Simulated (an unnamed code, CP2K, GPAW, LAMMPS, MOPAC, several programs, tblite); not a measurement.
# CdTe from cheap methods to r2SCAN, part 2 of 3

Aim: run CdTe through methods of unlike cost and see what each gets.

Several programs; a static lattice, no spin polarisation. Earlier steps stand in the parts before.

## Step 5: CdTeZnSeHgS0.sw: relaxing cell and atoms

Contents of data.lmp:

```
crystal

4 atoms
2 atom types

0.0 4.63365769 xlo xhi
0.0 4.01350633 ylo yhi
0.0 7.59621264 zlo zhi
-2.31571814 0.00000000 -0.00000000 xy xz yz

Masses

1 112.4140
2 127.6000

Atoms

1 1 3.47618509 0.66848070 0.00201942
2 1 -1.15824554 3.34502563 3.80012574
3 2 -1.15666633 3.34411359 6.64466664
4 2 3.47460588 0.66939275 2.84656032
```

Contents of in.lmp:

```
units metal
boundary p p p
atom_style atomic
read_data data.lmp
pair_style sw
pair_coeff * * CdTeZnSeHgS0.sw Cd Te
thermo_style custom step pe press pxx pyy pzz pyz pxz pxy vol fmax
thermo_modify format float %.8f
dump 1 all custom 10 dump.lmp id type x y z fx fy fz
dump_modify 1 sort id format float %.8f
thermo 10
fix 1 all box/relax tri 0.0 vmax 0.001
min_style cg
minimize 0.0 1.0e-6 400 4000
minimize 0.0 1.0e-6 400 4000
unfix 1
undump 1
write_dump all custom end.lmp id type x y z modify sort id format float %.8f
run 0
```

Launch:

```console
lmp -in in.lmp -log none -nocite
```

Log:

```text
using 1 OpenMP thread(s) per MPI task
Reading data file ...
  triclinic box = (0 0 0) to (4.6336577 4.0135063 7.5962126) with tilt (-2.3157181 0 -0)
WARNING: Triclinic box skew is large. LAMMPS will run inefficiently. (src/src/domain.cpp:221)
  1 by 1 by 1 MPI processor grid
  reading atoms ...
  4 atoms
Neighbor list info ...
  max neighbors/atom: 2000, page size: 100000
  master list distance cutoff = 6.6320004
  ghost atom cutoff = 6.6320004
  binsize = 3.3160002, bins = 3 2 3
  1 neighbor lists, perpetual/occasional/extra = 1 0 0
  (1) pair sw, perpetual
      attributes: full, newton on
      pair build: full/bin/atomonly
      stencil: full/bin/3d
      bin: standard
Setting up cg style minimization ...
  Unit style    : metal
  Current step  : 0
WARNING: Energy due to 6 extra global DOFs will be included in minimizer energies
 (src/src/min.cpp:222)
   Step         PotEng         Press           Pxx            Pyy            Pzz            Pyz            Pxz            Pxy           Volume          Fmax
         0  -8.68526482 -15496.18378857 -14818.49877206 -14914.14141529 -16755.91117834 0.00057158 -0.00000017 -82.88231222 141.26839562 0.00371944
        10  -8.70951706 -4607.90854010 -4310.62644547 -4356.88126244 -5156.21791240 0.00047184 -0.00000007 1302.67432200 137.42622909 0.02640198
        20  -8.71199589 48.71624867 53.26226428 51.56018224 41.32629949 0.00002748 -0.00000045 39.67072442 135.90750729 0.00128138
        30  -8.71199732 -0.17511291 -2.11852224 -1.80247731 3.39566083 0.00002437 -0.00000002 -5.14142330 135.92309751 0.00020551
        40  -8.71199738 0.36121631 0.61681576 0.25740033 0.20943283 0.00000451 -0.00000002 0.89942590 135.92292650 0.00012779
        50  -8.71199739 0.03759946 0.13936642 -0.05522350 0.02865546 -0.00000086 0.00000000 -0.29392916 135.92302972 0.00000885
        60  -8.71199739 0.00138674 0.00734241 -0.00292612 -0.00025606 -0.00000220 0.00000001 -0.02473673 135.92304127 0.00000113
        62  -8.71199739 -0.00053421 -0.00220738 0.00078091 -0.00017615 -0.00000090 0.00000000 0.00368495 135.92304188 0.00000012

100.1% CPU use with 1 MPI tasks x 1 OpenMP threads

Minimization stats:
  Stopping criterion = force tolerance
  Energy initial, next-to-last, final =
     -8.68526482117876  -8.71199738601099  -8.71199738601101
  Force two-norm initial, final = 2.3705179 4.7522871e-07
  Force max component initial, final = 1.4774157 3.6515868e-07
  Final line search alpha, max atom move = 1 3.6515868e-07
  Iterations, force evaluations = 62 108

Nlocal:              4 ave           4 max           4 min
Histogram: 1 0 0 0 0 0 0 0 0 0
Nghost:            156 ave         156 max         156 min
Histogram: 1 0 0 0 0 0 0 0 0 0
Neighs:              0 ave           0 max           0 min
Histogram: 1 0 0 0 0 0 0 0 0 0
FullNghs:          128 ave         128 max         128 min
Histogram: 1 0 0 0 0 0 0 0 0 0

Total # of neighbors = 128
Ave neighs/atom = 32
Neighbor list builds = 0
Dangerous builds = 0
Setting up cg style minimization ...
  Unit style    : metal
  Current step  : 62
WARNING: Energy due to 6 extra global DOFs will be included in minimizer energies
 (src/src/min.cpp:222)
   Step         PotEng         Press           Pxx            Pyy            Pzz            Pyz            Pxz            Pxy           Volume          Fmax
        62  -8.71199739 -0.00053421 -0.00220738 0.00078091 -0.00017615 -0.00000090 0.00000000 0.00368495 135.92304188 0.00000012
        63  -8.71199739 0.00106951 0.00264654 -0.00005844 0.00062044 -0.00000017 0.00000000 0.00032281 135.92304137 0.00000013

99.1% CPU use with 1 MPI tasks x 1 OpenMP threads

Minimization stats:
  Stopping criterion = force tolerance
  Energy initial, next-to-last, final =
       -8.711997386011    -8.711997386011    -8.711997386011
  Force two-norm initial, final = 4.7104272e-07 3.2872919e-07
  Force max component initial, final = 3.6098047e-07 2.2452278e-07
  Final line search alpha, max atom move = 1 2.2452278e-07
  Iterations, force evaluations = 1 2

Nlocal:              4 ave           4 max           4 min
Histogram: 1 0 0 0 0 0 0 0 0 0
Nghost:            172 ave         172 max         172 min
Histogram: 1 0 0 0 0 0 0 0 0 0
Neighs:              0 ave           0 max           0 min
Histogram: 1 0 0 0 0 0 0 0 0 0
FullNghs:          152 ave         152 max         152 min
Histogram: 1 0 0 0 0 0 0 0 0 0

Total # of neighbors = 152
Ave neighs/atom = 38
Neighbor list builds = 0
Dangerous builds = 0
WARNING: No fixes with time integration, atoms won't move
Setting up Verlet run ...
  Unit style    : metal
  Current step  : 63
  Time step     : 0.001
   Step         PotEng         Press           Pxx            Pyy            Pzz            Pyz            Pxz            Pxy           Volume          Fmax
        63  -8.71199739 0.00106951 0.00264654 -0.00005844 0.00062044 -0.00000017 0.00000000 0.00032281 135.92304137 0.00000013

150.6% CPU use with 1 MPI tasks x 1 OpenMP threads

Nlocal:              4 ave           4 max           4 min
Histogram: 1 0 0 0 0 0 0 0 0 0
Nghost:            172 ave         172 max         172 min
Histogram: 1 0 0 0 0 0 0 0 0 0
Neighs:              0 ave           0 max           0 min
Histogram: 1 0 0 0 0 0 0 0 0 0
FullNghs:          152 ave         152 max         152 min
Histogram: 1 0 0 0 0 0 0 0 0 0

Total # of neighbors = 152
Ave neighs/atom = 38
Neighbor list builds = 0
Dangerous builds = 0
```

The volume goes from 35.32 to 33.98 Å³ an atom.

Further single points at scaled volumes (its own cell, shape and fractional coordinates held; logs not shown):

```
volume (Å³/atom)  energy (meV/atom, from the lowest)
           31.94                                17.7
           32.96                                 4.2
           33.98                                 0.0
           35.00                                 3.9
           36.02                                15.0
```

A third-order Birch-Murnaghan fit gives V₀ = 33.98 Å³ an atom and B₀ = 43 GPa, with shape and fractional coordinates held.

## Step 6: GFN2-xTB (tight binding, tblite 0.8.0)

Contents of run.py:

```python
import json
from ase import Atoms
from ase.build import make_supercell
from ase.units import Bohr, GPa, Hartree
from tblite.interface import Calculator

atoms = Atoms(['Cd', 'Cd', 'Te', 'Te'],
              cell=[[2.31738413, -4.01254463, 0.0], [2.31738413, 4.01254463, 0.0], [0.0, 0.0, 7.59621264]],
              scaled_positions=[[0.833442221, 0.166557779, 1.000265845], [0.166557779, 0.833442221, 0.500265845], [0.166785024, 0.833214976, 0.874734155], [0.833214976, 0.166785024, 0.374734155]],
              pbc=True)
cluster = make_supercell(atoms, [[2, 2, 0], [1, -1, 0], [0, 0, -2]])
calc = Calculator('GFN2-xTB', cluster.numbers, cluster.positions / Bohr, lattice=cluster.cell[:] / Bohr, periodic=cluster.pbc)
calc.set('temperature', 0.02 / Hartree)
calc.set('max-iter', 150)
res = calc.singlepoint()
levels = res.get('orbital-energies') * Hartree
nv = round(res.get('orbital-occupations').sum() / 2)
cells = len(cluster) // len(atoms)
out = {'energy_per_cell': res.get('energy') * Hartree / cells, 'homo': levels[nv - 1], 'lumo': levels[nv],
       'stress': (-res.get('virial') * Hartree / cluster.get_volume() / GPa).tolist(), 'charges': res.get('charges')[:len(atoms)].tolist(), 'electrons': 2 * nv / cells}
json.dump(out, open('results.json', 'w'))
for key, value in out.items():
    print(key, value)
```

Launch:

```console
python run.py
```

Log:

```text
------------------------------------------------------------
  cycle        total energy    energy error   density error
------------------------------------------------------------
      1     -55.92074555333  -5.6063726E+01   5.2677547E-01
      2     -57.35476209428  -1.4340165E+00   4.4868547E-01
      3     -59.40927410778  -2.0545120E+00   1.9262979E-01
      4     -60.20805560455  -7.9878150E-01   1.3920680E-01
      5     -58.67182281700   1.5362328E+00   1.7997471E-01
      6     -60.43844331659  -1.7666205E+00   1.0629274E-01
      7     -60.39400372399   4.4439593E-02   6.3501115E-02
      8     -60.22375703061   1.7024669E-01   7.8762099E-02
      9     -60.27223008444  -4.8473054E-02   7.0040225E-02
     10     -60.31560140398  -4.3371320E-02   6.6125236E-02
     11     -60.33163565577  -1.6034252E-02   6.3522569E-02
     12     -60.36116780782  -2.9532152E-02   6.1018469E-02
     13     -60.29164098405   6.9526824E-02   7.4022236E-02
     14     -59.31047718454   9.8116380E-01   1.4762167E-01
     15     -59.31628162192  -5.8044374E-03   1.4729176E-01
     16     -59.16201576611   1.5426586E-01   1.5683199E-01
     17     -59.93800639392  -7.7599063E-01   1.0003844E-01
     18     -60.11313986052  -1.7513347E-01   7.8882716E-02
     19     -60.46857594846  -3.5543609E-01   4.0362207E-02
     20     -60.47563852527  -7.0625768E-03   4.0474421E-02
     21     -60.51173168963  -3.6093164E-02   3.1434751E-02
     22     -60.51628443043  -4.5527408E-03   2.2488509E-02
     23     -60.52248397640  -6.1995460E-03   1.7573640E-02
     24     -60.52470303069  -2.2190543E-03   8.4435959E-03
     25     -60.52500215952  -2.9912883E-04   3.6086522E-03
     26     -60.52501651316  -1.4353643E-05   2.7351443E-03
     27     -60.52503435988  -1.7846717E-05   3.2451132E-03
     28     -60.52504295608  -8.5961983E-06   3.0972178E-03
     29     -60.52501432140   2.8634678E-05   1.5960350E-03
     30     -60.52500559672   8.7246773E-06   1.0182516E-03
     31     -60.52500242597   3.1707515E-06   8.0370343E-04
     32     -60.52500554378  -3.1178084E-06   9.7652920E-04
     33     -60.52500012353   5.4202540E-06   6.5164534E-04
     34     -60.52499765136   2.4721678E-06   3.5795903E-04
     35     -60.52499806440  -4.1304684E-07   2.2887279E-04
     36     -60.52499825039  -1.8598653E-07   1.2742585E-04
     37     -60.52499815940   9.0989360E-08   2.0880019E-05
     38     -60.52499815892   4.7960214E-10   1.0412569E-05
------------------------------------------------------------

energy_per_cell -205.87113612831865
homo -9.525045480794642
lumo -7.596706707401865
stress [[4.013405094295999, 2.008944407738884e-10, -3.6292514754772658e-06], [2.0089456301392966e-10, -2.6115833182364323, 1.1771169837469732e-06], [-3.6292514755364924e-06, 1.1771169809048723e-06, 1.5183658397834312]]
charges [0.08053202926055436, 0.08053108083338834, -0.08052993629326846, -0.08053227681592248]
electrons 16.0
```

Gap 1.93 eV; pressure 1.0 GPa. The 32 atoms of the cluster fold only a few k-points onto the zone centre, so gap and energy may not be converged in the cluster's size.

## Step 7: PBE/DZVP (small basis, CP2K 2026.2)

A small atomic basis brings errors of its own in gap and pressure, and the grid adds noise to the pressure.

Contents of run.inp:

```
&GLOBAL
 PROJECT run
 RUN_TYPE ENERGY_FORCE
 PRINT_LEVEL LOW
&END GLOBAL
&FORCE_EVAL
 METHOD QS
 STRESS_TENSOR ANALYTICAL
 &DFT
  BASIS_SET_FILE_NAME BASIS_MOLOPT
  POTENTIAL_FILE_NAME GTH_POTENTIALS
  &QS
   EXTRAPOLATION USE_GUESS
  &END QS
  &MGRID
   CUTOFF 350
   REL_CUTOFF 50
  &END MGRID
  &XC
   &XC_FUNCTIONAL PBE
   &END XC_FUNCTIONAL
  &END XC
  &KPOINTS
   SCHEME MONKHORST-PACK 5 5 3
   SYMMETRY F
   FULL_GRID F
  &END KPOINTS
  &SCF
   ADDED_MOS 10
   EPS_SCF 1e-6
   MAX_SCF 80
   &DIAGONALIZATION
   &END DIAGONALIZATION
   &MIXING
    METHOD BROYDEN_MIXING
    ALPHA 0.3
   &END MIXING
   &SMEAR
    METHOD FERMI_DIRAC
    ELECTRONIC_TEMPERATURE [K] 232
   &END SMEAR
   &PRINT
    &ITERATION_INFO
    &END ITERATION_INFO
   &END PRINT
  &END SCF
  &PRINT
   &BAND_STRUCTURE
    FILE_NAME bands.bs
    ADDED_MOS 6
    &KPOINT_SET
     UNITS B_VECTOR
     SPECIAL_POINT 0.00000000 0.00000000 0.00000000
     NPOINTS 0
    &END KPOINT_SET
    &KPOINT_SET
     UNITS B_VECTOR
     SPECIAL_POINT 0.50000000 -0.50000000 0.00000000
     NPOINTS 0
    &END KPOINT_SET
    &KPOINT_SET
     UNITS B_VECTOR
     SPECIAL_POINT 0.66661339 -0.33338661 0.00000000
     NPOINTS 0
    &END KPOINT_SET
    &KPOINT_SET
     UNITS B_VECTOR
     SPECIAL_POINT 0.33338661 0.33338661 0.00000000
     NPOINTS 0
    &END KPOINT_SET
    &KPOINT_SET
     UNITS B_VECTOR
     SPECIAL_POINT 0.00000000 0.00000000 -0.50000000
     NPOINTS 0
    &END KPOINT_SET
    &KPOINT_SET
     UNITS B_VECTOR
     SPECIAL_POINT 0.33338661 0.33338661 -0.50000000
     NPOINTS 0
    &END KPOINT_SET
    &KPOINT_SET
     UNITS B_VECTOR
     SPECIAL_POINT 0.66661339 -0.33338661 -0.50000000
     NPOINTS 0
    &END KPOINT_SET
    &KPOINT_SET
     UNITS B_VECTOR
     SPECIAL_POINT 0.50000000 -0.50000000 -0.50000000
     NPOINTS 0
    &END KPOINT_SET
    &KPOINT_SET
     UNITS B_VECTOR
     SPECIAL_POINT 0.50000000 0.00000000 0.00000000
     NPOINTS 0
    &END KPOINT_SET
    &KPOINT_SET
     UNITS B_VECTOR
     SPECIAL_POINT 0.25000000 0.00000000 0.00000000
     NPOINTS 0
    &END KPOINT_SET
    &KPOINT_SET
     UNITS B_VECTOR
     SPECIAL_POINT 0.00000000 0.25000000 0.00000000
     NPOINTS 0
    &END KPOINT_SET
    &KPOINT_SET
     UNITS B_VECTOR
     SPECIAL_POINT 0.00000000 0.00000000 0.25000000
     NPOINTS 0
    &END KPOINT_SET
    &KPOINT_SET
     UNITS B_VECTOR
     SPECIAL_POINT 0.25000000 0.25000000 0.00000000
     NPOINTS 0
    &END KPOINT_SET
    &KPOINT_SET
     UNITS B_VECTOR
     SPECIAL_POINT 0.25000000 0.00000000 0.25000000
     NPOINTS 0
    &END KPOINT_SET
    &KPOINT_SET
     UNITS B_VECTOR
     SPECIAL_POINT 0.00000000 0.25000000 0.25000000
     NPOINTS 0
    &END KPOINT_SET
    &KPOINT_SET
     UNITS B_VECTOR
     SPECIAL_POINT 0.25000000 0.25000000 0.25000000
     NPOINTS 0
    &END KPOINT_SET
   &END BAND_STRUCTURE
  &END PRINT
 &END DFT
 &SUBSYS
  &CELL
   A 4.63365769 0.00000000 0.00000000
   B -2.31571814 4.01350633 0.00000000
   C 0.00000000 -0.00000000 7.59621264
  &END CELL
  &COORD
   SCALED
   Cd 0.83344222 0.16655778 1.00026585
   Cd 0.16655778 0.83344222 0.50026585
   Te 0.16678502 0.83321498 0.87473415
   Te 0.83321498 0.16678502 0.37473415
  &END COORD
  &KIND Cd
   BASIS_SET DZVP-MOLOPT-SR-GTH
   POTENTIAL GTH-PBE
  &END KIND
  &KIND Te
   BASIS_SET DZVP-MOLOPT-SR-GTH
   POTENTIAL GTH-PBE
  &END KIND
 &END SUBSYS
 &PRINT
  &STRESS_TENSOR
  &END STRESS_TENSOR
  &FORCES
  &END FORCES
 &END PRINT
&END FORCE_EVAL
```

Launch:

```console
cp2k.psmp -i run.inp
```

Log (excerpt; [...] marks lines left out):

```text
[...]
 CP2K| version string:                                       CP2K version 2026.2
[...]
                             - Atoms:                                          4
[...]
                             - Spherical basis functions:                     76
[...]
 Number of electrons:                                                         36
[...]
  *** SCF run converged in    11 steps ***
[...]
  Overlap energy of the core charge distribution:               0.00000000160764
  Self energy of the core charge distribution:               -183.03826489169896
  Core Hamiltonian energy:                                     55.39643546808443
  Hartree energy:                                              36.00499300600946
  Exchange-correlation energy:                                -16.88861204312175
  Electronic entropic energy:                                  -0.00000000000805
  Fermi energy:                                                 0.11708013290214
  Total energy:                                              -108.52544845912723
  Total energy (extrapolated to T->0):                       -108.52544845912321
[...]
 ENERGY| Total FORCE_EVAL ( QS ) energy [hartree]           -108.525448877548470
[...]
```

Hardware: 2 threads of Arm Neoverse V1, shared host.

Gap 0.75 eV; pressure 1.6 GPa.

Further single points at scaled volumes (the reference cell, shape and fractional coordinates held; logs not shown):

| volume (Å³/atom) | energy (meV/atom, from the lowest) |
| --- | --- |
| 31.08 | 135.2 |
| 33.20 | 47.1 |
| 35.32 | 6.6 |
| 37.44 | 0.0 |
| 39.56 | 17.6 |

A third-order Birch-Murnaghan fit gives V₀ = 36.86 Å³ an atom and B₀ = 35 GPa, with shape and fractional coordinates held.

(Continued in part 3 of 3.)
